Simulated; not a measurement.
**CaSi: energies, forces and stress near the listed structure**

How do energy, forces, pressure and gap of CaSi change under random distortions, further strains and shifts, swapped elements, distortions that keep the symmetry? Each case is one self-consistent run.

Computed with an electronic-structure code (DFT PBE, scalar-relativistic, plane waves, PAW, unless a step's input says otherwise).

1 further run of the same task is left out (set aside as unsound or not needed).

## 1. The system as given

It takes space group Cmcm (No. 63, orthorhombic). The conventional cell has a = 4.590 Å, b = 10.795 Å, c = 3.910 Å, α = 90.00°, β = 90.00°, γ = 90.00°. Around Ca (site symmetry m2m) lie 7 Si at 3.11 to 3.23 Å. Si (site symmetry m2m) has 2 Si at 2.47 Å and 7 Ca at 3.11 to 3.23 Å as nearest neighbours.

Coordinates:

```cif
data_structure
_symmetry_space_group_name_H-M 'Cmcm'
_symmetry_Int_Tables_number 63
_cell_length_a 4.5900
_cell_length_b 10.7950
_cell_length_c 3.9100
_cell_angle_alpha 90.000
_cell_angle_beta 90.000
_cell_angle_gamma 90.000
_cell_volume 193.74
loop_
_atom_site_label
_atom_site_type_symbol
_atom_site_symmetry_multiplicity
_atom_site_Wyckoff_symbol
_atom_site_fract_x
_atom_site_fract_y
_atom_site_fract_z
_atom_site_occupancy
Ca1 Ca 4 c 0.00000 0.36000 0.75000 1
Si1 Si 4 c 0.00000 0.07000 0.75000 1
```

The structure comes from the Crystallography Open Database.

## 2. Random moves and strain, cell strained

The change: strain xx, yy, zz, yz, xz, xy = +1.1, +0.8, +0.4, +0.4, -0.5, -0.5 %; atoms moved by 0.06 Å root mean square, at most 0.09 Å.

File input.yaml:

```yaml
crystal:
  lattice:
    - [2.34591245, -5.4519255, -0.032579225]
    - [2.29301695, 5.4294345, 0.009629225]
    - [-0.01955, 0.0152881, 3.9260701]
  atoms:
    - { symbol: Ca, position: [0.6409836172, 0.3642277117, 0.2561969309] }
    - { symbol: Ca, position: [0.3441017789, 0.6237108572, 0.761202046] }
    - { symbol: Si, position: [0.9420068619, 0.0827164497, 0.2401867008] }
    - { symbol: Si, position: [0.0729077419, 0.9293449814, 0.7424143223] }
basis:
  ecutwfc: 420
kpoints:
  mp_grid: { grid: [10, 10, 10] }
hamiltonian:
  xc: pbe
scf:
  occupations: { method: gaussian, width: 0.1 }
output:
  forces: true
  stress: true
  eigenvalues: true
  populations: true
```

Log, cut to the lines that bear on the results:

```text
Warning: RAYON_NUM_THREADS=1 ignored (pool sized by the plan → 1); use --threads N
[...]
Pseudopotentials: kind: paw
Pseudopotential: Ca, paw, valence charge 10, recommended cutoff 420 eV (normal), Ca.paw
Pseudopotential: Si, paw, valence charge 4, recommended cutoff 420 eV (normal), Si.paw
Functional definition: PBE
[...]
Crystal: 4 atoms, lattice volume = 99.084 Å³
Basis set: ecut = 420 eV, 1929 PW (Γ), exchange–correlation on 80×80×54 points (8 copies of the dense FFT grid, shifted against one another)
Bands: 18, of which v1, the nominal top of the filled ones, is band 14 counted from 1 (13 counted from 0)
Symmetry: 1 space group operations
Space group: P1 (ITA 1), of the structure as read, at distance tolerance 4.6e-5 Å
k-points: 504 of 1000 (time reversal used)
[...]
SCF iter   1: F=—  HF=-4907.443319 eV  |F-HF|=—  |Δ(HF+E_count)|=         —  Δρ=2.01e-3  dr2=9.85e-3  ethr=1.77e-3  ⟨swp⟩=8.1  Hψ=57174  notcnv=0
[...]
SCF iter   6: F=-4907.441744 eV  HF=-4907.441744 eV  |F-HF|=1.06e-9  |Δ(HF+E_count)|=   4.28e-9  Δρ=4.57e-6  dr2=3.11e-8  ethr=3.57e-10  ⟨swp⟩=6.3  Hψ=45095  notcnv=0
[...]
SCF converged after 6 iterations
Free energy (F): -4907.441744 eV
[...]
E sigma→0 (E₀):  -4907.436661 eV
Entropy (-TS):   -0.010167 eV (-2.542 meV/atom)
Fermi energy:    7.249806 eV
[...]
--- Forces (eV/Å), atoms counted from 1 ---
  atom   1  Ca    -0.05710785     0.03166194    -0.10164119
  atom   2  Ca     0.42476243    -0.05876913    -0.20157233
  atom   3  Si    -0.33913447    -0.30320320     0.17320179
  atom   4  Si    -0.02850918     0.33031092     0.13001688
[...]
--- Stress (GPa, compression-positive) ---
       -2.100081       0.407831       0.210438
        0.407830      -2.170992      -0.312362
        0.210438      -0.312362      -1.660722
  P = ⅓ Tr σ = -1.9773 GPa (-19.773 kbar)
--- Band table (eV; the first three rows and the last of 504) ---
  k-point 0: bands = ["-33.9298", "-33.9051", "-15.0667", "-14.9748", "-14.9481", "-14.9248", "-14.8930", "-14.8552", "-2.7170", "1.9428", "4.6310", "5.0090", "5.6465", "7.1113", "7.9331", "8.1106", "9.9780", "10.1302"]
[...]
--- Löwdin populations: 4 sites ---
  site symbol       q [e]
     0     Ca      8.4913
     1     Ca      8.4898
     2     Si      5.1257
     3     Si      5.1239
  spilling = 0.027478 (of n_electrons = 28.000000)
```

Wall time 1.9 min (1 thread of an Arm CPU, shared host); peak memory 0.92 GiB.

By site:

```
atom  Löwdin electrons
 Ca1              8.49
 Ca2              8.49
 Si3              5.13
 Si4              5.12
```

The Löwdin counts miss 0.77 of the 28 electrons, which the atomic orbitals do not span, so they are no charges.

## 3. A change within a subgroup

The change: strain xx, yy, zz, yz, xz, xy = -1.4, -3.2, -2.0, +0.0, +0.1, +0.0 %; atoms moved by 0.10 Å root mean square, at most 0.14 Å.

File input.yaml:

```yaml
crystal:
  lattice:
    - [2.26238805, -5.223970375, 0.00185895]
    - [2.26238805, 5.223970375, 0.00185895]
    - [0.0031671, 0.0, 3.8314481]
  atoms:
    - { symbol: Ca, position: [0.6530590335, 0.3469409665, 0.25] }
    - { symbol: Ca, position: [0.3469409665, 0.6530590335, 0.75] }
    - { symbol: Si, position: [0.9310432093, 0.0689567907, 0.25] }
    - { symbol: Si, position: [0.0689567907, 0.9310432093, 0.75] }
basis:
  ecutwfc: 420
kpoints:
  mp_grid: { grid: [10, 10, 12] }
hamiltonian:
  xc: pbe
scf:
  occupations: { method: gaussian, width: 0.1 }
output:
  forces: true
  stress: true
  eigenvalues: true
```

Log, cut to the lines that bear on the results:

```text
Warning: RAYON_NUM_THREADS=1 ignored (pool sized by the plan → 1); use --threads N
[...]
[... 4 set-up lines as earlier in the session ...]
[...]
Crystal: 4 atoms, lattice volume = 90.565 Å³
Basis set: ecut = 420 eV, 1791 PW (Γ), exchange–correlation on 80×80×54 points (8 copies of the dense FFT grid, shifted against one another)
Bands: 18, of which v1, the nominal top of the filled ones, is band 14 counted from 1 (13 counted from 0)
Symmetry: 4 space group operations
Space group: C2/c (ITA 15), of the structure as read, at distance tolerance 4.5e-5 Å
k-points: 337 of 1200
[...]
SCF iter   1: F=—  HF=-4907.342572 eV  |F-HF|=—  |Δ(HF+E_count)|=         —  Δρ=1.78e-3  dr2=4.97e-3  ethr=1.77e-3  ⟨swp⟩=7.5  Hψ=36983  notcnv=0
[...]
SCF converged after 6 iterations
Free energy (F): -4907.341658 eV
[...]
E sigma→0 (E₀):  -4907.336730 eV
Entropy (-TS):   -0.009856 eV (-2.464 meV/atom)
Fermi energy:    8.067486 eV
[...]
--- Forces (eV/Å), atoms counted from 1 ---
  atom   1  Ca    -0.00000000     0.93552694     0.00000000
  atom   2  Ca     0.00000000    -0.93552694    -0.00000000
  atom   3  Si    -0.00000000    -0.08707302    -0.00000000
  atom   4  Si     0.00000000     0.08707302     0.00000000
[...]
--- Stress (GPa, compression-positive) ---
        1.129540       0.000000      -0.085980
        0.000000       5.224977      -0.000000
       -0.085980      -0.000000       2.713089
  P = ⅓ Tr σ = 3.0225 GPa (30.225 kbar)
--- Band table (eV; the first three rows and the last of 337) ---
  k-point 0: bands = ["-32.8205", "-32.7807", "-13.9715", "-13.9307", "-13.8390", "-13.8238", "-13.7898", "-13.7359", "-2.2547", "2.8228", "5.4891", "5.7241", "6.3598", "7.7944", "9.0528", "9.1242", "11.0467", "11.1991"]
[...]
```

Run time: 31 s. Hardware: 1 thread of an Arm CPU, shared host; peak memory 0.65 GiB.

## 4. A change within the space group

The change: strain xx, yy, zz, yz, xz, xy = +0.0, +7.7, +3.5, +0.0, +0.0, +0.0 %; atoms moved by 0.10 Å root mean square, at most 0.13 Å.

File input.yaml:

```yaml
crystal:
  lattice:
    - [2.2950459, -5.814888675, 0.0]
    - [2.2950459, 5.814888675, 0.0]
    - [0.0, 0.0, 4.0454033]
  atoms:
    - { symbol: Ca, position: [0.6283060833, 0.3716939167, 0.25] }
    - { symbol: Ca, position: [0.3716939167, 0.6283060833, 0.75] }
    - { symbol: Si, position: [0.9359058406, 0.0640941594, 0.25] }
    - { symbol: Si, position: [0.0640941594, 0.9359058406, 0.75] }
basis:
  ecutwfc: 420
kpoints:
  mp_grid: { grid: [10, 10, 12] }
hamiltonian:
  xc: pbe
scf:
  occupations: { method: gaussian, width: 0.1 }
output:
  forces: true
  stress: true
  eigenvalues: true
```

Log, cut to the lines that bear on the results:

```text
Warning: RAYON_NUM_THREADS=1 ignored (pool sized by the plan → 1); use --threads N
[...]
[... 4 set-up lines as earlier in the session ...]
[...]
Crystal: 4 atoms, lattice volume = 107.975 Å³
Basis set: ecut = 420 eV, 2129 PW (Γ), exchange–correlation on 90×90×60 points (8 copies of the dense FFT grid, shifted against one another)
Bands: 18, of which v1, the nominal top of the filled ones, is band 14 counted from 1 (13 counted from 0)
Symmetry: 8 space group operations
Space group: Cmcm (ITA 63), of the structure as read, at distance tolerance 4.8e-5 Å
k-points: 217 of 1200
[...]
SCF iter   1: F=—  HF=-4907.256558 eV  |F-HF|=—  |Δ(HF+E_count)|=         —  Δρ=2.03e-3  dr2=1.13e-2  ethr=1.77e-3  ⟨swp⟩=8.3  Hψ=24940  notcnv=0
[...]
SCF converged after 6 iterations
Free energy (F): -4907.255782 eV
[...]
E sigma→0 (E₀):  -4907.251302 eV
Entropy (-TS):   -0.008959 eV (-2.240 meV/atom)
Fermi energy:    6.577549 eV
[...]
--- Forces (eV/Å), atoms counted from 1 ---
  atom   1  Ca     0.00000000    -0.22910213    -0.00000000
  atom   2  Ca     0.00000000     0.22910213     0.00000000
  atom   3  Si     0.00000000     0.11774481    -0.00000000
  atom   4  Si     0.00000000    -0.11774481     0.00000000
[...]
--- Stress (GPa, compression-positive) ---
       -3.355141      -0.000000      -0.000000
       -0.000000      -4.392616      -0.000000
       -0.000000      -0.000000      -4.693043
  P = ⅓ Tr σ = -4.1469 GPa (-41.469 kbar)
--- Band table (eV; the first three rows and the last of 217) ---
  k-point 0: bands = ["-34.9055", "-34.8881", "-16.0296", "-15.9225", "-15.9181", "-15.8842", "-15.8803", "-15.8261", "-3.3517", "1.2788", "3.9998", "4.3645", "4.5545", "6.1976", "7.1509", "7.6335", "9.1778", "9.1789"]
[...]
```

Wall time 26 s (1 thread of an Arm CPU, shared host); peak memory 0.59 GiB.

## 5. A change within the space group

What differs from the listed cell: strain xx, yy, zz, yz, xz, xy = +2.2, -1.0, +1.7, +0.0, +0.0, +0.0 %; atoms moved by 0.06 Å root mean square, at most 0.07 Å.

File input.yaml:

```yaml
crystal:
  lattice:
    - [2.3449392, -5.340988175, 0.0]
    - [2.3449392, 5.340988175, 0.0]
    - [0.0, 0.0, 3.977643]
  atoms:
    - { symbol: Ca, position: [0.6440366757, 0.3559633243, 0.25] }
    - { symbol: Ca, position: [0.3559633243, 0.6440366757, 0.75] }
    - { symbol: Si, position: [0.9232553102, 0.0767446898, 0.25] }
    - { symbol: Si, position: [0.0767446898, 0.9232553102, 0.75] }
basis:
  ecutwfc: 420
kpoints:
  mp_grid: { grid: [10, 10, 12] }
hamiltonian:
  xc: pbe
scf:
  occupations: { method: gaussian, width: 0.1 }
output:
  forces: true
  stress: true
  eigenvalues: true
  populations: true
```

Log, cut to the lines that bear on the results:

```text
Warning: RAYON_NUM_THREADS=1 ignored (pool sized by the plan → 1); use --threads N
[...]
[... 4 set-up lines as earlier in the session ...]
[...]
Crystal: 4 atoms, lattice volume = 99.634 Å³
Basis set: ecut = 420 eV, 1959 PW (Γ), exchange–correlation on 80×80×54 points (8 copies of the dense FFT grid, shifted against one another)
Bands: 18, of which v1, the nominal top of the filled ones, is band 14 counted from 1 (13 counted from 0)
[... 1 set-up line as earlier in the session ...]
Space group: Cmcm (ITA 63), of the structure as read, at distance tolerance 4.6e-5 Å
k-points: 217 of 1200
[...]
SCF iter   1: F=—  HF=-4907.361632 eV  |F-HF|=—  |Δ(HF+E_count)|=         —  Δρ=1.99e-3  dr2=8.91e-3  ethr=1.77e-3  ⟨swp⟩=7.9  Hψ=24168  notcnv=0
[...]
E sigma→0 (E₀):  -4907.355184 eV
Entropy (-TS):   -0.009272 eV (-2.318 meV/atom)
Fermi energy:    7.139139 eV
[...]
--- Forces (eV/Å), atoms counted from 1 ---
  atom   1  Ca     0.00000000     0.46658602     0.00000000
  atom   2  Ca     0.00000000    -0.46658602     0.00000000
  atom   3  Si     0.00000000    -0.98052667     0.00000000
  atom   4  Si     0.00000000     0.98052667     0.00000000
[...]
--- Stress (GPa, compression-positive) ---
       -3.059683       0.000000       0.000000
        0.000000      -1.251287       0.000000
        0.000000       0.000000      -3.463141
  P = ⅓ Tr σ = -2.5914 GPa (-25.914 kbar)
--- Band table (eV; the first three rows and the last of 217) ---
  k-point 0: bands = ["-34.0000", "-33.9752", "-15.1255", "-15.0475", "-15.0065", "-15.0029", "-14.9686", "-14.9335", "-2.5523", "1.7940", "4.6210", "5.0823", "5.8026", "7.0993", "7.7062", "8.0653", "9.8105", "10.0561"]
[...]
--- Löwdin populations: 4 sites ---
  site symbol       q [e]
     0     Ca      8.4869
     1     Ca      8.4869
     2     Si      5.1400
     3     Si      5.1400
  spilling = 0.026654 (of n_electrons = 28.000000)
```

Run time: 25 s. Hardware: 1 thread of an Arm CPU, shared host; peak memory 0.54 GiB.

Per atom:

```
atom  Löwdin electrons
 Ca1              8.49
 Ca2              8.49
 Si3              5.14
 Si4              5.14
```

The Löwdin counts miss 0.75 of the 28 electrons, which the atomic orbitals do not span, so they are no charges.

## 6. A distortion that keeps the symmetry

What differs from the listed cell: strain xx, yy, zz, yz, xz, xy = -0.5, -1.0, -6.8, +0.0, +0.0, +0.0 %; atoms moved by 0.10 Å root mean square, at most 0.14 Å.

File input.yaml:

```yaml
crystal:
  lattice:
    - [2.28281355, -5.342715375, 0.0]
    - [2.28281355, 5.342715375, 0.0]
    - [0.0, 0.0, 3.6451757]
  atoms:
    - { symbol: Ca, position: [0.6530964924, 0.3469035076, 0.25] }
    - { symbol: Ca, position: [0.3469035076, 0.6530964924, 0.75] }
    - { symbol: Si, position: [0.9303294345, 0.0696705655, 0.25] }
    - { symbol: Si, position: [0.0696705655, 0.9303294345, 0.75] }
basis:
  ecutwfc: 420
kpoints:
  mp_grid: { grid: [10, 10, 12] }
hamiltonian:
  xc: pbe
scf:
  occupations: { method: gaussian, width: 0.1 }
output:
  forces: true
  stress: true
  eigenvalues: true
  populations: true
```

Log, cut to the lines that bear on the results:

```text
Warning: RAYON_NUM_THREADS=1 ignored (pool sized by the plan → 1); use --threads N
[...]
[... 4 set-up lines as earlier in the session ...]
[...]
Crystal: 4 atoms, lattice volume = 88.916 Å³
Basis set: ecut = 420 eV, 1763 PW (Γ), exchange–correlation on 80×80×50 points (8 copies of the dense FFT grid, shifted against one another)
Bands: 18, of which v1, the nominal top of the filled ones, is band 14 counted from 1 (13 counted from 0)
[... 1 set-up line as earlier in the session ...]
Space group: Cmcm (ITA 63), of the structure as read, at distance tolerance 4.5e-5 Å
k-points: 217 of 1200
[...]
SCF iter   1: F=—  HF=-4907.235555 eV  |F-HF|=—  |Δ(HF+E_count)|=         —  Δρ=1.40e-3  dr2=2.36e-3  ethr=1.77e-3  ⟨swp⟩=7.3  Hψ=23463  notcnv=0
[...]
E sigma→0 (E₀):  -4907.230844 eV
Entropy (-TS):   -0.009422 eV (-2.356 meV/atom)
Fermi energy:    8.215880 eV
[...]
--- Forces (eV/Å), atoms counted from 1 ---
  atom   1  Ca    -0.00000000     0.81877046     0.00000000
  atom   2  Ca     0.00000000    -0.81877046    -0.00000000
  atom   3  Si    -0.00000000     0.01573032    -0.00000000
  atom   4  Si     0.00000000    -0.01573032     0.00000000
[...]
--- Stress (GPa, compression-positive) ---
        1.214771      -0.000000      -0.000000
       -0.000000       3.515181       0.000000
       -0.000000       0.000000       9.385510
  P = ⅓ Tr σ = 4.7052 GPa (47.052 kbar)
--- Band table (eV; the first three rows and the last of 217) ---
  k-point 0: bands = ["-32.6231", "-32.5827", "-13.7815", "-13.7377", "-13.6222", "-13.6116", "-13.5902", "-13.5218", "-2.2033", "2.8665", "5.4163", "5.7655", "7.1500", "8.2405", "9.1064", "9.2123", "11.5768", "11.7397"]
[...]
--- Löwdin populations: 4 sites ---
  site symbol       q [e]
     0     Ca      8.5046
     1     Ca      8.5046
     2     Si      5.0903
     3     Si      5.0903
  spilling = 0.028937 (of n_electrons = 28.000000)
```

Wall time 24 s (1 thread of an Arm CPU, shared host); peak memory 0.52 GiB.

Per atom:

```
atom  Löwdin electrons
 Ca1              8.50
 Ca2              8.50
 Si3              5.09
 Si4              5.09
```

The Löwdin counts miss 0.81 of the 28 electrons, which the atomic orbitals do not span, so they are no charges.

## 7. One element swapped, cell strained: Si → C, first probe

What differs from the listed cell: C takes all sites of Si, and lengths are scaled by 0.927 as a first guess of the size; strain xx, yy, zz, yz, xz, xy = -8.1, +3.0, -3.9, +0.0, +0.0, +0.0 %; atoms moved by 0.25 Å root mean square, at most 0.33 Å.

File input.yaml:

```yaml
crystal:
  lattice:
    - [1.9551631171, -5.1536883427, 0.0]
    - [1.9551631171, 5.1536883427, 0.0]
    - [0.0, 0.0, 3.4834399805]
  atoms:
    - { symbol: Ca, position: [0.6517723973, 0.3482276027, 0.25] }
    - { symbol: Ca, position: [0.3482276027, 0.6517723973, 0.75] }
    - { symbol: C, position: [0.899437324, 0.100562676, 0.25] }
    - { symbol: C, position: [0.100562676, 0.899437324, 0.75] }
basis:
  ecutwfc: 420
kpoints:
  mp_grid: { grid: [6, 6, 6] }
hamiltonian:
  xc: pbe
scf:
  occupations: { method: gaussian, width: 0.1 }
output:
  forces: true
  stress: true
  eigenvalues: true
```

Log, cut to the lines that bear on the results:

```text
Warning: RAYON_NUM_THREADS=1 ignored (pool sized by the plan → 1); use --threads N
[...]
[... 2 set-up lines as earlier in the session ...]
Pseudopotential: C, paw, valence charge 4, recommended cutoff 420 eV (normal), C.paw
[... 1 set-up line as earlier in the session ...]
[...]
Crystal: 4 atoms, lattice volume = 70.200 Å³
Basis set: ecut = 420 eV, 1385 PW (Γ), exchange–correlation on 80×80×48 points (8 copies of the dense FFT grid, shifted against one another)
Bands: 18, of which v1, the nominal top of the filled ones, is band 14 counted from 1 (13 counted from 0)
[... 1 set-up line as earlier in the session ...]
Space group: Cmcm (ITA 63), of the structure as read, at distance tolerance 4.1e-5 Å
k-points: 52 of 216
[...]
SCF iter   1: F=—  HF=-4130.799889 eV  |F-HF|=—  |Δ(HF+E_count)|=         —  Δρ=3.11e-3  dr2=1.02e-2  ethr=1.77e-3  ⟨swp⟩=6.9  Hψ=5263  notcnv=0
[...]
SCF converged after 7 iterations
Free energy (F): -4130.799633 eV
[...]
E sigma→0 (E₀):  -4130.793894 eV
Entropy (-TS):   -0.011477 eV (-2.869 meV/atom)
Fermi energy:    7.254464 eV
[...]
--- Forces (eV/Å), atoms counted from 1 ---
  atom   1  Ca     0.00000000     1.73619369     0.00000000
  atom   2  Ca     0.00000000    -1.73619369     0.00000000
  atom   3  C      0.00000000    -1.33199531     0.00000000
  atom   4  C      0.00000000     1.33199531     0.00000000
[...]
--- Stress (GPa, compression-positive) ---
       -3.112017       0.000000       0.000000
        0.000000     -12.236396       0.000000
        0.000000       0.000000      -0.313427
  P = ⅓ Tr σ = -5.2206 GPa (-52.206 kbar)
--- Band table (eV; the first three rows and the last of 52) ---
  k-point 0: bands = ["-32.5841", "-32.4866", "-13.8633", "-13.6372", "-13.5547", "-13.5048", "-13.4379", "-13.3708", "-2.6458", "-0.6581", "5.2702", "6.7901", "7.5231", "8.0290", "8.4251", "8.9307", "9.3485", "10.2047"]
[...]
```

Wall time 3.9 s (1 thread of an Arm CPU, shared host); peak memory 0.34 GiB.

## 8. All points side by side

| step | case | energy (meV/atom) | pressure (GPa) | largest force (eV/Å) | gap on the mesh (eV) |
| --- | --- | --- | --- | --- | --- |
| 2 | random moves and strain, cell strained | +0.0 | -2.0 | 0.49 | 0.00 |
| 3 | a change within a subgroup | +25.0* | 3.0 | 0.94 | 0.00 |
| 4 | a change within the space group | +46.3* | -4.1 | 0.23 | 0.00 |
| 5 | a change within the space group | +20.4* | -2.6 | 0.98 | 0.00 |
| 6 | a distortion that keeps the symmetry | +51.5* | 4.7 | 0.82 | 0.00 |

Energies are counted from step 2, with the smearing taken to zero; a star marks another k mesh, which can shift energies by itself, so starred rows don't rank against the others. A gap of 0.00 means none on the mesh at this level.

In words: Among the distorted cells of the listed formula and level the largest force, 0.98 eV/Å, comes in step 5, shared by 2 atoms. The pressure is 4.7 GPa in the smallest cell and -4.1 GPa in the largest; between them shape and moved atoms count too. The distorted cells of the listed formula and level show no gap on the mesh.
